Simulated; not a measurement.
# C₄H₁₂GeO₄: single points with varied inputs, part 2 of 2

Gaussian basis; the settings change from run to run. The steps go on from the part before.

**7. wB97M-V/def2-TZVPD**

Options: charge +1, multiplicity 2, finite nuclei, high accuracy.

The input, in.yaml:

```yaml
crystal:
  periodic: [false, false, false]
  atoms:
    - {symbol: C, position_ang: [2.058665, 1.033753, -1.454226]}
    - {symbol: O, position_ang: [1.365680, 1.072320, -0.222244]}
    - {symbol: Ge, position_ang: [-0.005315, 0.000757, 0.001604]}
    - {symbol: O, position_ang: [-1.259966, 0.241853, -1.200790]}
    - {symbol: C, position_ang: [-1.844185, 1.524127, -1.318960]}
    - {symbol: O, position_ang: [-0.542350, 0.379592, 1.628303]}
    - {symbol: C, position_ang: [-1.657287, -0.316200, 2.150111]}
    - {symbol: O, position_ang: [0.414928, -1.690806, -0.198497]}
    - {symbol: C, position_ang: [1.418915, -2.239746, 0.632264]}
    - {symbol: H, position_ang: [2.866271, 1.766047, -1.400063]}
    - {symbol: H, position_ang: [2.495906, 0.047917, -1.648723]}
    - {symbol: H, position_ang: [1.410204, 1.293376, -2.298611]}
    - {symbol: H, position_ang: [-1.108064, 2.286411, -1.598096]}
    - {symbol: H, position_ang: [-2.600673, 1.469519, -2.103916]}
    - {symbol: H, position_ang: [-2.330175, 1.841560, -0.389466]}
    - {symbol: H, position_ang: [-2.562228, -0.146402, 1.555852]}
    - {symbol: H, position_ang: [-1.832519, 0.055177, 3.161437]}
    - {symbol: H, position_ang: [-1.479679, -1.396299, 2.202420]}
    - {symbol: H, position_ang: [1.147679, -2.188510, 1.692778]}
    - {symbol: H, position_ang: [1.537108, -3.288956, 0.355495]}
    - {symbol: H, position_ang: [2.382585, -1.734888, 0.500528]}
basis:
  gaussian: {orbitals: def2-TZVPD, nuclear_model: gaussian}
total_charge: 1
magnetization: {spin_polarized: true, initial_magnetization: 1}
hamiltonian: {xc: {name: wB97M-V}}
accuracy: high
output: {forces: true}
```

Started as:

```bash
dft run in.yaml --threads 4 --pin off --events-out ev --progress --plain --max-ram 46080MiB --backend cuda --devices 0, --max-vram 37GiB
```

What it wrote:

```text
Functional definition: wB97M-V
  name "wB97M-V"
  cite "Mardirossian & Head-Gordon, J. Chem. Phys. 144, 214110 (2016) doi:10.1063/1.4952647"
  cite "Becke, J. Chem. Phys. 107, 8554 (1997) doi:10.1063/1.475007"
  cite "Vydrov & Van Voorhis, J. Chem. Phys. 133, 244103 (2010) doi:10.1063/1.3521275"
  # Of w^i u^j: cxij and so on, Table III.
  parameter omega = 0.3/bohr
  parameter cx = 0.15
  parameter cx01 = 1.007
  parameter cx10 = 0.259
  parameter css00 = 0.443
  parameter css04 = -1.437
  parameter css10 = -4.535
  parameter css20 = -3.390
  parameter css43 = 4.278
  parameter cos00 = 1.000
  parameter cos10 = 1.358
  parameter cos20 = 2.924
  parameter cos21 = -8.812
  parameter cos60 = -1.390
  parameter cos61 = 9.142
  parameter b = 6.0
  parameter c = 0.01
  gx(w, u) = 1 - cx + cx01*u + cx10*w
  gss(w, u) = css00 + css04*u^4 + css10*w + css20*w^2 + css43*w^4*u^3
  gos(w, u) = cos00 + cos10*w + (cos20 + cos21*u)*w^2 + (cos60 + cos61*u)*w^6
  exchange = spin_sum(e_x_unif_sr(omega)*gx(b97_w, b97_u_x)) + cx*exact_x_sr(omega) + exact_x_lr(omega)
  correlation = spin_sum(e_c_pw_mod_same_spin*gss(b97_w, b97_u_same))
      + integral(e_c_pw_mod_opposite_spin*gos(b97_w_opposite, b97_u_opposite)) + vv10(b, c)
7784 factors; integrals over basis functions are off by at most 4.5e-8 eV
985 factors; integrals over basis functions are off by at most 6.4e-9 eV
mean field evaluation 1: about -69023.6906 eV, gradient 6.4e1 eV
mean field evaluation 2: about -69023.7440 eV, gradient 6.9e1 eV
mean field evaluation 4: about -69038.0148 eV, gradient 2.2e0 eV
mean field evaluation 8: about -69038.2700 eV, gradient 6.2e-1 eV
mean field evaluation 16: about -69038.2740 eV, gradient 5.0e-3 eV
mean field evaluation 32: about -69038.2742 eV, gradient 1.1e-4 eV
mean field evaluation 64: about -69038.0825 eV, gradient 5.9e0 eV
mean field evaluation 96: about -69038.2724 eV, gradient 2.8e-2 eV
mean field evaluation 128: about -69038.2669 eV, gradient 1.8e-1 eV
mean field evaluation 160: about -69038.2203 eV, gradient 3.3e0 eV
mean field -69038.27425099 eV, -2537.1097829007 hartree, gradient 2.1e-8 eV, S^2 0.757939; 12 other end points of the search recorded, 0 dependent functions left out
the calculation of the forces begins
reference -69038.27425978 eV, -2537.1097832240 hartree; 50, 49 occupied and 420, 421 virtual orbitals, 7784 factors
Total energy: -69038.27425978 eV, -2537.1097832240 hartree
Atom 0 at     2.058665     1.033753    -1.454226 Å, force     0.808028     0.508574    -0.169873 eV/Å
Atom 1 at     1.365680     1.072320    -0.222244 Å, force    -0.001169     0.012086    -0.256049 eV/Å
Atom 2 at    -0.005315     0.000757     0.001604 Å, force    -0.533749    -0.670414     0.855269 eV/Å
Atom 3 at    -1.259966     0.241853    -1.200790 Å, force     0.343345     0.046222     0.029270 eV/Å
Atom 4 at    -1.844185     1.524127    -1.318960 Å, force    -0.759023     0.334736    -0.402413 eV/Å
Atom 5 at    -0.542350     0.379592     1.628303 Å, force     0.499610     0.186427    -0.677922 eV/Å
Atom 6 at    -1.657287    -0.316200     2.150111 Å, force    -0.620429    -0.263447     0.636791 eV/Å
Atom 7 at     0.414928    -1.690806    -0.198497 Å, force    -0.170889     0.586670    -0.250666 eV/Å
Atom 8 at     1.418915    -2.239746     0.632264 Å, force     0.426798    -0.736137     0.331852 eV/Å
Atom 9 at     2.866271     1.766047    -1.400063 Å, force    -0.149093    -0.085760     0.026701 eV/Å
Atom 10 at     2.495906     0.047917    -1.648723 Å, force    -0.155263    -0.105255     0.040793 eV/Å
Atom 11 at     1.410204     1.293376    -2.298611 Å, force    -0.143721    -0.074104     0.028287 eV/Å
Atom 12 at    -1.108064     2.286411    -1.598096 Å, force     0.086741    -0.041539     0.029240 eV/Å
Atom 13 at    -2.600673     1.469519    -2.103916 Å, force     0.154903    -0.023764     0.077315 eV/Å
Atom 14 at    -2.330175     1.841560    -0.389466 Å, force     0.144398    -0.051018     0.063355 eV/Å
Atom 15 at    -2.562228    -0.146402     1.555852 Å, force     0.080637     0.017884    -0.019265 eV/Å
Atom 16 at    -1.832519     0.055177     3.161437 Å, force     0.054717    -0.018741    -0.159499 eV/Å
Atom 17 at    -1.479679    -1.396299     2.202420 Å, force     0.043393     0.069242    -0.066160 eV/Å
Atom 18 at     1.147679    -2.188510     1.692778 Å, force    -0.032052     0.103516    -0.070492 eV/Å
Atom 19 at     1.537108    -3.288956     0.355495 Å, force    -0.026552     0.168664    -0.012282 eV/Å
Atom 20 at     2.382585    -1.734888     0.500528 Å, force    -0.050632     0.036158    -0.034255 eV/Å
Dipole moment:     0.119329     0.147158    -0.205039 e Å
```

Run time: 6.4 min. Hardware: 1 × H100 (card shared with other runs) with 4 threads of AMD EPYC 7R13, shared host; peak host memory 3.1 GiB.

Largest force 1.211 eV/Å, ⟨S²⟩ 0.758.

**8. B3LYP/def2-SVP**

Options: D3(BJ) with three-body dispersion, high accuracy.

in.yaml: that of step 7 with these lines changed.

```diff
@@ -25,6 +25,4 @@
 basis:
-  gaussian: {orbitals: def2-TZVPD, nuclear_model: gaussian}
-total_charge: 1
-magnetization: {spin_polarized: true, initial_magnetization: 1}
-hamiltonian: {xc: {name: wB97M-V}}
+  gaussian: {orbitals: def2-SVP}
+hamiltonian: {xc: {name: B3LYP}, dispersion: d3bjatm}
 accuracy: high
```

Started as:

```bash
dft run in.yaml --threads 4 --pin off --events-out ev --progress --plain --max-ram 46080MiB --backend cpu
```

What it wrote (excerpt; [...] marks lines left out):

```text
Functional definition: B3LYP
  name "B3LYP"
  cite "Stephens, Devlin, Chabalowski & Frisch, J. Phys. Chem. 98, 11623 (1994) doi:10.1021/j100096a001"
  cite "Becke, Phys. Rev. A 38, 3098 (1988) doi:10.1103/PhysRevA.38.3098"
  cite "Lee, Yang & Parr, Phys. Rev. B 37, 785 (1988) doi:10.1103/PhysRevB.37.785"
  cite "Vosko, Wilk & Nusair, Can. J. Phys. 58, 1200 (1980) doi:10.1139/p80-159"
[...]
4947 factors; integrals over basis functions are off by at most 7.3e-8 eV
[...]
mean field -69035.98690930 eV, -2537.0257246441 hartree, gradient 1.5e-8 eV, S^2 0.000000; 0 other end points of the search recorded, 0 dependent functions left out
[...]
reference -69035.98696918 eV, -2537.0257268447 hartree; 50, 50 occupied and 154, 154 virtual orbitals, 4947 factors
Total energy: -69036.80026699 eV, -2537.0556149879 hartree
[...]
Atom 11 at     1.410204     1.293376    -2.298611 Å, force    -0.165563     0.062995    -0.259179 eV/Å
Atom 12 at    -1.108064     2.286411    -1.598096 Å, force     0.191305     0.238841    -0.071695 eV/Å
Atom 13 at    -2.600673     1.469519    -2.103916 Å, force    -0.239595     0.040480    -0.227907 eV/Å
Atom 14 at    -2.330175     1.841560    -0.389466 Å, force    -0.139178     0.117513     0.255177 eV/Å
Atom 15 at    -2.562228    -0.146402     1.555852 Å, force    -0.270814     0.025524    -0.156473 eV/Å
Atom 16 at    -1.832519     0.055177     3.161437 Å, force    -0.098300     0.074964     0.309433 eV/Å
Atom 17 at    -1.479679    -1.396299     2.202420 Å, force     0.022084    -0.312549     0.018343 eV/Å
Atom 18 at     1.147679    -2.188510     1.692778 Å, force    -0.049430     0.009363     0.309984 eV/Å
Atom 19 at     1.537108    -3.288956     0.355495 Å, force     0.077240    -0.321295    -0.042245 eV/Å
Atom 20 at     2.382585    -1.734888     0.500528 Å, force     0.284339     0.132177    -0.013019 eV/Å
Dipole moment:    -0.000332    -0.000161     0.000375 e Å
```

Wall time 16 s (4 threads of AMD EPYC 7R13, shared host); peak memory 1.7 GiB.

Largest force 0.333 eV/Å, dipole 0.00 D.

**9. SVWN5/6-31G***

in.yaml: that of step 8 with these lines changed.

```diff
@@ -25,5 +25,4 @@
 basis:
-  gaussian: {orbitals: def2-SVP}
-hamiltonian: {xc: {name: B3LYP}, dispersion: d3bjatm}
-accuracy: high
+  gaussian: {orbitals: "6-31G*"}
+hamiltonian: {xc: {name: SVWN5}}
 output: {forces: true}
```

Launched as before.

What it wrote (excerpt; [...] marks lines left out):

```text
Functional definition: SVWN5
  name "SVWN5"
  cite "Dirac, Proc. Camb. Phil. Soc. 26, 376 (1930) doi:10.1017/S0305004100016108"
  cite "Slater, Phys. Rev. 81, 385 (1951) doi:10.1103/PhysRev.81.385"
  cite "Vosko, Wilk & Nusair, Can. J. Phys. 58, 1200 (1980) doi:10.1139/p80-159"
[...]
2107 factors; their error is unknown
[...]
mean field -68858.97662441 eV, -2530.5207166563 hartree, gradient 2.9e-5 eV, S^2 0.000000; 0 other end points of the search recorded, 0 dependent functions left out
[...]
reference -68858.97665968 eV, -2530.5207179526 hartree; 50, 50 occupied and 129, 129 virtual orbitals, 2107 factors
Total energy: -68858.97665968 eV, -2530.5207179526 hartree
Atom 0 at     2.058665     1.033753    -1.454226 Å, force    -0.403954    -0.124120     0.436315 eV/Å
Atom 1 at     1.365680     1.072320    -0.222244 Å, force     0.136043     0.193504     0.147192 eV/Å
[...]
Atom 11 at     1.410204     1.293376    -2.298611 Å, force    -0.275013     0.109597    -0.355326 eV/Å
Atom 12 at    -1.108064     2.286411    -1.598096 Å, force     0.311176     0.320944    -0.117451 eV/Å
Atom 13 at    -2.600673     1.469519    -2.103916 Å, force    -0.302056    -0.032031    -0.317513 eV/Å
Atom 14 at    -2.330175     1.841560    -0.389466 Å, force    -0.204468     0.132306     0.393367 eV/Å
Atom 15 at    -2.562228    -0.146402     1.555852 Å, force    -0.381030     0.072240    -0.251748 eV/Å
Atom 16 at    -1.832519     0.055177     3.161437 Å, force    -0.062440     0.155959     0.406103 eV/Å
Atom 17 at    -1.479679    -1.396299     2.202420 Å, force     0.076278    -0.455763     0.021350 eV/Å
Atom 18 at     1.147679    -2.188510     1.692778 Å, force    -0.115417     0.022542     0.447294 eV/Å
Atom 19 at     1.537108    -3.288956     0.355495 Å, force     0.040192    -0.421143    -0.118699 eV/Å
Atom 20 at     2.382585    -1.734888     0.500528 Å, force     0.405971     0.214128    -0.056667 eV/Å
Dipole moment:    -0.000391    -0.000158     0.000409 e Å
```

Wall time 1.9 s (4 threads of AMD EPYC 7R13, shared host).

Largest force 0.607 eV/Å, dipole 0.00 D.

**10. B3LYP5/aug-pcseg-2**

Set apart from the defaults: atoms shaken by 0.03 Å, density fitting with cc-pVTZ-jkfit, finite nuclei.

The input, in.yaml:

```yaml
crystal:
  periodic: [false, false, false]
  atoms:
    - {symbol: C, position_ang: [2.074338, 1.078610, -1.437070]}
    - {symbol: O, position_ang: [1.340377, 1.117791, -0.228305]}
    - {symbol: Ge, position_ang: [-0.019281, 0.001834, -0.008512]}
    - {symbol: O, position_ang: [-1.264288, 0.235597, -1.192023]}
    - {symbol: C, position_ang: [-1.844709, 1.516569, -1.332868]}
    - {symbol: O, position_ang: [-0.554049, 0.327001, 1.595384]}
    - {symbol: C, position_ang: [-1.667019, -0.326958, 2.130350]}
    - {symbol: O, position_ang: [0.402916, -1.676079, -0.214468]}
    - {symbol: C, position_ang: [1.429543, -2.226871, 0.584659]}
    - {symbol: H, position_ang: [2.876718, 1.733447, -1.408113]}
    - {symbol: H, position_ang: [2.501710, 0.018602, -1.615332]}
    - {symbol: H, position_ang: [1.374053, 1.283424, -2.332126]}
    - {symbol: H, position_ang: [-1.092365, 2.282118, -1.618338]}
    - {symbol: H, position_ang: [-2.616173, 1.532489, -2.038519]}
    - {symbol: H, position_ang: [-2.311842, 1.778992, -0.381807]}
    - {symbol: H, position_ang: [-2.562308, -0.125842, 1.519970]}
    - {symbol: H, position_ang: [-1.834291, 0.055101, 3.157277]}
    - {symbol: H, position_ang: [-1.496625, -1.384560, 2.206630]}
    - {symbol: H, position_ang: [1.150204, -2.197773, 1.657000]}
    - {symbol: H, position_ang: [1.560900, -3.304012, 0.377149]}
    - {symbol: H, position_ang: [2.360126, -1.696461, 0.526488]}
basis:
  gaussian: {orbitals: aug-pcseg-2, fitting: {mean_field: cc-pVTZ-jkfit}, nuclear_model: gaussian}
hamiltonian: {xc: {name: B3LYP5}}
output: {forces: true}
```

Started as:

```bash
dft run in.yaml --threads 4 --pin off --events-out ev --progress --plain --max-ram 46080MiB --backend cuda --devices 0, --max-vram 37GiB
```

What it wrote (excerpt; [...] marks lines left out):

```text
Functional definition: B3LYP5
  name "B3LYP5"
  cite "Stephens, Devlin, Chabalowski & Frisch, J. Phys. Chem. 98, 11623 (1994) doi:10.1021/j100096a001"
  cite "Becke, Phys. Rev. A 38, 3098 (1988) doi:10.1103/PhysRevA.38.3098"
  cite "Lee, Yang & Parr, Phys. Rev. B 37, 785 (1988) doi:10.1103/PhysRevB.37.785"
  cite "Vosko, Wilk & Nusair, Can. J. Phys. 58, 1200 (1980) doi:10.1139/p80-159"
[...]
1199 factors; integrals over basis functions are off by at most 7.9e-1 eV
[...]
mean field -69048.64068559 eV, -2537.4907423456 hartree, gradient 2.8e-5 eV, S^2 0.000000; 0 other end points of the search recorded, 0 dependent functions left out
[...]
reference -69048.64109831 eV, -2537.4907575130 hartree; 50, 50 occupied and 653, 653 virtual orbitals, 1199 factors
Total energy: -69048.64109831 eV, -2537.4907575130 hartree
[...]
Atom 11 at     1.374053     1.283424    -2.332126 Å, force     1.217467    -0.062619     1.124906 eV/Å
Atom 12 at    -1.092365     2.282118    -1.618338 Å, force    -0.394013    -0.307145     0.226458 eV/Å
Atom 13 at    -2.616173     1.532489    -2.038519 Å, force    -1.012818    -0.424697    -1.347232 eV/Å
Atom 14 at    -2.311842     1.778992    -0.381807 Å, force     0.066334     0.458841     0.057767 eV/Å
Atom 15 at    -2.562308    -0.125842     1.519970 Å, force     0.081495    -0.214915     0.293995 eV/Å
Atom 16 at    -1.834291     0.055101     3.157277 Å, force     0.028056    -0.097733    -0.541471 eV/Å
Atom 17 at    -1.496625    -1.384560     2.206630 Å, force    -0.071304    -0.692155    -0.033506 eV/Å
Atom 18 at     1.150204    -2.197773     1.657000 Å, force     0.011167     0.062867    -0.290657 eV/Å
Atom 19 at     1.560900    -3.304012     0.377149 Å, force    -0.012191     0.571978    -0.389247 eV/Å
Atom 20 at     2.360126    -1.696461     0.526488 Å, force     0.628601     0.211985    -0.415867 eV/Å
Dipole moment:    -0.010278     0.011480     0.022060 e Å
```

Run time: 3.1 s. Hardware: 1 × H100 (card shared with other runs) with 4 threads of AMD EPYC 7R13, shared host; peak host memory 1.3 GiB.

Largest force 4.139 eV/Å, dipole 0.13 D.

**11. The runs in one table**

| level | charge | multiplicity | geometry | functions | energy (eV) | time |
| --- | --- | --- | --- | --- | --- | --- |
| CAM-B3LYP/6-31G* | 0 | 1 | relaxed, point charge | 179 | -69042.165 | 5.5 s |
| r2SCAN50/def2-TZVP | 0 | 1 | shaken | 368 | -69039.683 | 2.2 s |
| wB97X-V/def2-TZVPD | 0 | 1 | relaxed | 470 | -69047.965 | 15 s |
| r2SCANh/cc-pVDZ | 0 | 1 | relaxed | 199 | -69043.198 | 8 s |
| r2SCAN0/def2-SVP | 0 | 1 | relaxed | 204 | -69025.653 | 2.2 s |
| wB97M-V/def2-TZVPD | 1 | 2 | relaxed | 470 | -69038.274 | 6.4 min |
| B3LYP/def2-SVP | 0 | 1 | relaxed | 204 | -69036.800 | 16 s |
| SVWN5/6-31G* | 0 | 1 | relaxed | 179 | -68858.977 | 1.9 s |
| B3LYP5/aug-pcseg-2 | 0 | 1 | shaken | 703 | -69048.641 | 3.1 s |

**12. What came out**

The summary covers parts 1 to 2.

| quantity | value |
| --- | --- |
| runs | 9 |
| quickest | SVWN5/6-31G*, 1.9 s |
| slowest | wB97M-V/def2-TZVPD, 6.4 min |
| spread of total energies, same state and geometry | 189.0 eV |
| dipole, same state and geometry | 0.00 to 0.00 D |

**Reading.** wB97M-V/def2-TZVPD took 201 times as long as SVWN5/6-31G*. The jobs differ in tasks and options as well as level. Total energies at one charge and spin differ by 189 eV between levels, so only differences within one level mean anything. At the PBE0-D4/def2-TZVP geometry and in the same state, runs without warnings or point charges leave forces up to 0.61 eV/Å (SVWN5/6-31G*), against 17.8 eV/Å where the atoms were moved.
